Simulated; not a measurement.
# SiGeCl (quartet): one geometry, many settings at a displaced geometry (v2)

Aim: run SiGeCl (quartet) at one geometry under a spread of methods and options, and see what each costs and gives.

Computed with an electronic-structure code, Gaussian basis. Level: the settings change from run to run.

31 further runs of the same task are left out: 15 that didn't finish, 16 set aside as unsound or not needed.

## Step 1: The geometry

The geometry is a PBE0/def2-TZVP stationary point (not a proven minimum) with its atoms shifted at random (size 0.100 Å). No spin-orbit coupling is included. The filled d shell of Ge may be among the frozen orbitals whatever the setting's name suggests; the logs give the count.

3 atoms, charge 0, spin multiplicity 4.

Atoms are counted from 1 here; the program's logs count them from 0.

Bond lengths: Cl1–Si2 2.082 Å, Si2–Ge3 2.418 Å. Angles: Cl1–Si2–Ge3 110.7°.

Geometry (Å):

```xyz
3
charge 0, multiplicity 4
Cl    0.0811   -0.4115    2.2939
Si   -0.0838    0.9578    0.7342
Ge   -0.0072   -0.1695   -1.4034
```

## Step 2: NEVPT2(3,5)/cc-pVDZ

The input, in.yaml:

```yaml
crystal:
  periodic: [false, false, false]
  atoms:
    - {symbol: Cl, position_ang: [0.081080, -0.411458, 2.293858]}
    - {symbol: Si, position_ang: [-0.083794, 0.957774, 0.734160]}
    - {symbol: Ge, position_ang: [-0.007174, -0.169495, -1.403406]}
basis:
  gaussian: {orbitals: cc-pVDZ}
magnetization: {spin_polarized: false, initial_magnetization: 3}
correlation: {method: sc_nevpt2, electrons: outside_noble_gas, active_space: {window: {electrons: 3, orbitals: 5}}}
scf: {lower_state_search: full}
```

The run is started by

```bash
$ dft run in.yaml --threads 1 --pin off --events-out ev --progress --plain --max-ram 2393MiB
```

Log:

```text
Functional definition: HF
  name "HF"
  cite "Fock, Z. Phys. 61, 126 (1930) doi:10.1007/BF01340294"
  parent pbe
  exchange = exact_x
  correlation = 0
708 factors; integrals over basis functions are off by at most 8.8e-4 eV
mean field evaluation 1: about -76837.1804 eV, gradient 1.1e1 eV
mean field evaluation 2: about -76837.2887 eV, gradient 1.1e1 eV
mean field evaluation 4: about -76838.0453 eV, gradient 1.4e0 eV
mean field evaluation 8: about -76838.0690 eV, gradient 7.3e-2 eV
mean field evaluation 16: about -76836.2339 eV, gradient 7.9e0 eV
mean field evaluation 32: about -76837.4918 eV, gradient 1.3e0 eV
mean field evaluation 64: about -76837.2221 eV, gradient 1.1e0 eV
mean field evaluation 96: about -76793.3752 eV, gradient 1.7e2 eV
mean field evaluation 128: about -76838.0686 eV, gradient 2.2e-1 eV
mean field evaluation 160: about -76837.8890 eV, gradient 8.6e-1 eV
mean field evaluation 192: about -76837.5768 eV, gradient 4.5e0 eV
mean field -76838.06970182 eV, -2823.7469788277 hartree, gradient 6.6e-6 eV, S^2 3.750000; 12 other end points of the search recorded, 0 dependent functions left out
reference -76838.06970182 eV, -2823.7469788277 hartree; 33, 30 occupied and 30, 33 virtual orbitals, 708 factors
state -76838.24352110 eV, -2823.7533665684 hartree
state -76838.24352110 eV, -2823.7533665684 hartree; corrected -76845.37081573 eV, -2824.0152898149 hartree
Total energy: -76845.37081573 eV, -2824.0152898149 hartree
```

It took 11 s on 1 thread of Arm Neoverse V2, shared host.

From the report: 6 determinants; active occupations 1.00, 0.98, 0.98, 0.02, 0.02.

## Step 3: BCCD(T) on ROHF/cc-pVDZ

The input, in.yaml:

```yaml
crystal:
  periodic: [false, false, false]
  atoms:
    - {symbol: Cl, position_ang: [0.081080, -0.411458, 2.293858]}
    - {symbol: Si, position_ang: [-0.083794, 0.957774, 0.734160]}
    - {symbol: Ge, position_ang: [-0.007174, -0.169495, -1.403406]}
basis:
  gaussian: {orbitals: cc-pVDZ, fitting: {mean_field: def2-universal-jkfit}}
magnetization: {spin_polarized: false, initial_magnetization: 3}
correlation: {method: bccd_t, electrons: outside_noble_gas, diis_vectors: 4}
output: {forces: true}
```

Launched as before.

Log:

```text
Functional definition: HF
  name "HF"
  cite "Fock, Z. Phys. 61, 126 (1930) doi:10.1007/BF01340294"
  parent pbe
  exchange = exact_x
  correlation = 0
522 factors; integrals over basis functions are off by at most 1.3e-2 eV
mean field evaluation 1: about -76837.3068 eV, gradient 1.1e1 eV
mean field evaluation 2: about -76837.9263 eV, gradient 5.0e0 eV
mean field evaluation 4: about -76838.0644 eV, gradient 3.7e-1 eV
mean field evaluation 8: about -76838.0669 eV, gradient 2.9e-6 eV
mean field evaluation 16: about -76837.0139 eV, gradient 3.9e-2 eV
mean field evaluation 32: about -76838.0634 eV, gradient 2.3e-1 eV
mean field evaluation 64: about -76836.2316 eV, gradient 7.6e0 eV
mean field evaluation 96: about -76836.9634 eV, gradient 5.3e-1 eV
mean field evaluation 128: about -76835.2335 eV, gradient 7.6e-1 eV
mean field evaluation 160: about -76834.7924 eV, gradient 5.6e-1 eV
mean field evaluation 192: about -76834.4163 eV, gradient 1.2e-1 eV
mean field evaluation 224: about -76833.0351 eV, gradient 1.6e0 eV
mean field -76838.06685976 eV, -2823.7468743838 hartree, gradient 2.9e-6 eV, S^2 3.750000; 10 other end points of the search recorded, 0 dependent functions left out
mean field evaluation 256: about -76837.3584 eV, gradient 5.8e-1 eV
determinant -76838.06685976 eV, -2823.7468743838 hartree, with singles and doubles -76846.23290483 eV, -2824.0469710049 hartree
determinant -76837.01395470 eV, -2823.7081808364 hartree, with singles and doubles -76844.89878859 eV, -2823.9979431376 hartree
determinant -76835.73780376 eV, -2823.6612831544 hartree, with singles and doubles -76843.96573929 eV, -2823.9636542083 hartree
determinant -76835.22673726 eV, -2823.6425018069 hartree, with singles and doubles -76843.74195227 eV, -2823.9554301869 hartree
determinant -76834.80625264 eV, -2823.6270492821 hartree, with singles and doubles -76843.22881032 eV, -2823.9365725680 hartree
24 core orbitals not correlated: weight in the atoms' cores, before any rotation towards them, 1.000 or more for the frozen orbitals, at most 0.000 for the correlated occupied ones
reference -76838.06685976 eV, -2823.7468743838 hartree; 9, 6 occupied and 30, 33 virtual orbitals, 522 factors
second order -7.15663611 eV of doubles, -0.07237512 eV of singles
cycle   1  -8.15497107 eV  change    1.1e-2 eV  update   1.0e-2
cycle   2  -8.15410308 eV  change    8.7e-4 eV  update   3.2e-3
cycle   3  -8.15311568 eV  change    9.9e-4 eV  update   2.0e-3
cycle   4  -8.15205189 eV  change    1.1e-3 eV  update   1.2e-3
cycle   5  -8.15276932 eV  change   -7.2e-4 eV  update   7.6e-4
cycle   6  -8.15288436 eV  change   -1.2e-4 eV  update   3.8e-4
cycle   7  -8.15292215 eV  change   -3.8e-5 eV  update   2.0e-4
cycle   8  -8.15287929 eV  change    4.3e-5 eV  update   8.8e-5
cycle   9  -8.15285909 eV  change    2.0e-5 eV  update   3.4e-5
cycle  10  -8.15286100 eV  change   -1.9e-6 eV  update   2.1e-5
cycle  11  -8.15286060 eV  change    4.0e-7 eV  update   8.9e-6
cycle  12  -8.15286340 eV  change   -2.8e-6 eV  update   4.8e-6
cycle  13  -8.15286351 eV  change   -1.2e-7 eV  update   2.5e-6
cycle  14  -8.15286311 eV  change    4.1e-7 eV  update   1.7e-6
cycle  15  -8.15286334 eV  change   -2.4e-7 eV  update   1.2e-6
cycle  16  -8.15286312 eV  change    2.2e-7 eV  update   7.7e-7
cycle  17  -8.15286312 eV  change    1.7e-9 eV  update   5.0e-7
cycle  18  -8.15286319 eV  change   -7.6e-8 eV  update   2.5e-7
perturbative correction -0.31135820 eV, -0.0114422027 hartree
the calculation of the forces begins
Total energy: -76846.53108115 eV, -2824.0579287826 hartree
Atom 0 at     0.081080    -0.411458     2.293858 Å, force     0.049575    -0.410825     0.474088 eV/Å
Atom 1 at    -0.083794     0.957774     0.734160 Å, force    -0.056785     0.518799    -0.261914 eV/Å
Atom 2 at    -0.007174    -0.169495    -1.403406 Å, force     0.007211    -0.107975    -0.212174 eV/Å
Dipole moment:    -0.016830     0.148921    -0.105826 e Å
```

Run time: 19 s. Hardware: 1 thread of Arm Neoverse V2, shared host.

From the report: correlation -8.4642 eV; largest double amplitude 0.10.

## Step 4: CASSCF(3,8)/6-31G

The input, in.yaml:

```yaml
crystal:
  periodic: [false, false, false]
  atoms:
    - {symbol: Cl, position_ang: [0.081080, -0.411458, 2.293858]}
    - {symbol: Si, position_ang: [-0.083794, 0.957774, 0.734160]}
    - {symbol: Ge, position_ang: [-0.007174, -0.169495, -1.403406]}
basis:
  gaussian: {orbitals: 6-31G}
magnetization: {spin_polarized: false, initial_magnetization: 3}
correlation: {active_space: {window: {electrons: 3, orbitals: 8}}}
```

The command is unchanged.

Log:

```text
Functional definition: HF
  name "HF"
  cite "Fock, Z. Phys. 61, 126 (1930) doi:10.1007/BF01340294"
  parent pbe
  exchange = exact_x
  correlation = 0
530 factors; integrals over basis functions are off by at most 3.3e-4 eV
mean field evaluation 1: about -76826.4527 eV, gradient 9.9e0 eV
mean field evaluation 2: about -76826.5118 eV, gradient 1.0e1 eV
mean field evaluation 4: about -76827.2596 eV, gradient 1.2e0 eV
mean field evaluation 8: about -76827.2882 eV, gradient 3.3e-1 eV
mean field evaluation 16: about -76827.3132 eV, gradient 1.2e-3 eV
mean field evaluation 32: about -76826.5215 eV, gradient 5.7e-1 eV
mean field evaluation 64: about -76826.4300 eV, gradient 1.2e0 eV
mean field -76827.31321011 eV, -2823.3516850483 hartree, gradient 1.5e-6 eV, S^2 3.750000; 8 other end points of the search recorded, 0 dependent functions left out
reference -76827.31321011 eV, -2823.3516850483 hartree; 33, 30 occupied and 22, 25 virtual orbitals, 530 factors
state -76827.57436326 eV, -2823.3612822495 hartree
Total energy: -76827.57436326 eV, -2823.3612822495 hartree
```

It took 13 s on 1 thread of Arm Neoverse V2, shared host.

From the report: 56 determinants; active occupations 0.99, 0.98, 0.98, 0.02, 0.02, 0.01, 0.00, 0.00.

## Step 5: MP2 on UHF/cc-pVDZ

The input, in.yaml:

```yaml
crystal:
  periodic: [false, false, false]
  atoms:
    - {symbol: Cl, position_ang: [0.081080, -0.411458, 2.293858]}
    - {symbol: Si, position_ang: [-0.083794, 0.957774, 0.734160]}
    - {symbol: Ge, position_ang: [-0.007174, -0.169495, -1.403406]}
basis:
  gaussian: {orbitals: cc-pVDZ}
magnetization: {spin_polarized: true, initial_magnetization: 3}
correlation: {method: mp2, electrons: outside_noble_gas}
accuracy: high
```

Launched as before.

Log:

```text
Functional definition: HF
  name "HF"
  cite "Fock, Z. Phys. 61, 126 (1930) doi:10.1007/BF01340294"
  parent pbe
  exchange = exact_x
  correlation = 0
1279 factors; integrals over basis functions are off by at most 4.4e-9 eV
mean field evaluation 1: about -76837.2674 eV, gradient 8.0e0 eV
mean field evaluation 2: about -76837.2805 eV, gradient 8.0e0 eV
mean field evaluation 4: about -76838.1451 eV, gradient 1.7e0 eV
mean field evaluation 8: about -76838.2147 eV, gradient 5.9e-3 eV
mean field evaluation 16: about -76836.3927 eV, gradient 7.0e0 eV
mean field evaluation 32: about -76838.2038 eV, gradient 4.4e-1 eV
mean field -76838.21468609 eV, -2823.7523069014 hartree, gradient 2.7e-8 eV, S^2 3.774290; 8 other end points of the search recorded, 0 dependent functions left out
24 core orbitals not correlated: weight in the atoms' cores, before any rotation towards them, 1.000 or more for the frozen orbitals, at most 0.000 for the correlated occupied ones
reference -76838.21468609 eV, -2823.7523069014 hartree; 9, 6 occupied and 30, 33 virtual orbitals, 1279 factors
second order -7.02964887 eV of doubles, -0.00000000 eV of singles
Total energy: -76845.24433497 eV, -2824.0106417327 hartree
```

Wall time 7 s (1 thread of Arm Neoverse V2, shared host).

From the report: ⟨S²⟩ of the determinant 3.774 (pure quartet: 3.75).

## Step 6: NEVPT4(SD)(5,6)/STO-3G

The input, in.yaml:

```yaml
crystal:
  periodic: [false, false, false]
  atoms:
    - {symbol: Cl, position_ang: [0.081080, -0.411458, 2.293858]}
    - {symbol: Si, position_ang: [-0.083794, 0.957774, 0.734160]}
    - {symbol: Ge, position_ang: [-0.007174, -0.169495, -1.403406]}
basis:
  gaussian: {orbitals: STO-3G}
magnetization: {spin_polarized: false, initial_magnetization: 3}
correlation: {method: fic_nevpt4_sd, electrons: outside_noble_gas, active_space: {window: {electrons: 5, orbitals: 6}}}
accuracy: high
```

The command is unchanged.

Log:

```text
Functional definition: HF
  name "HF"
  cite "Fock, Z. Phys. 61, 126 (1930) doi:10.1007/BF01340294"
  parent pbe
  exchange = exact_x
  correlation = 0
551 factors; integrals over basis functions are off by at most 1.3e-8 eV
mean field evaluation 1: about -75968.8786 eV, gradient 1.3e1 eV
mean field evaluation 2: about -75968.9262 eV, gradient 1.3e1 eV
mean field evaluation 4: about -75970.3123 eV, gradient 1.7e0 eV
mean field evaluation 8: about -75970.3413 eV, gradient 8.0e-2 eV
mean field evaluation 16: about -75970.3743 eV, gradient 2.8e-2 eV
mean field evaluation 32: about -75969.6863 eV, gradient 1.6e-5 eV
mean field evaluation 64: about -75970.3727 eV, gradient 1.8e-7 eV
mean field evaluation 96: about -75966.1050 eV, gradient 2.8e-1 eV
mean field -75970.37337946 eV, -2791.8597271265 hartree, gradient 1.6e-8 eV, S^2 3.750000; 11 other end points of the search recorded, 0 dependent functions left out
reference -75970.37337946 eV, -2791.8597271265 hartree; 33, 30 occupied and 3, 6 virtual orbitals, 551 factors
state -75971.42844960 eV, -2791.8985002392 hartree
state -75971.42844960 eV, -2791.8985002392 hartree; corrected -75972.37065925 eV, -2791.9331258049 hartree
Total energy: -75972.37065925 eV, -2791.9331258049 hartree
```

Run time: 3.9 s. Hardware: 1 thread of Arm Neoverse V2, shared host.

From the report: 46 determinants; active occupations 1.92, 1.03, 1.00, 0.95, 0.08, 0.02.

(Part 1 of 2 ends here.)
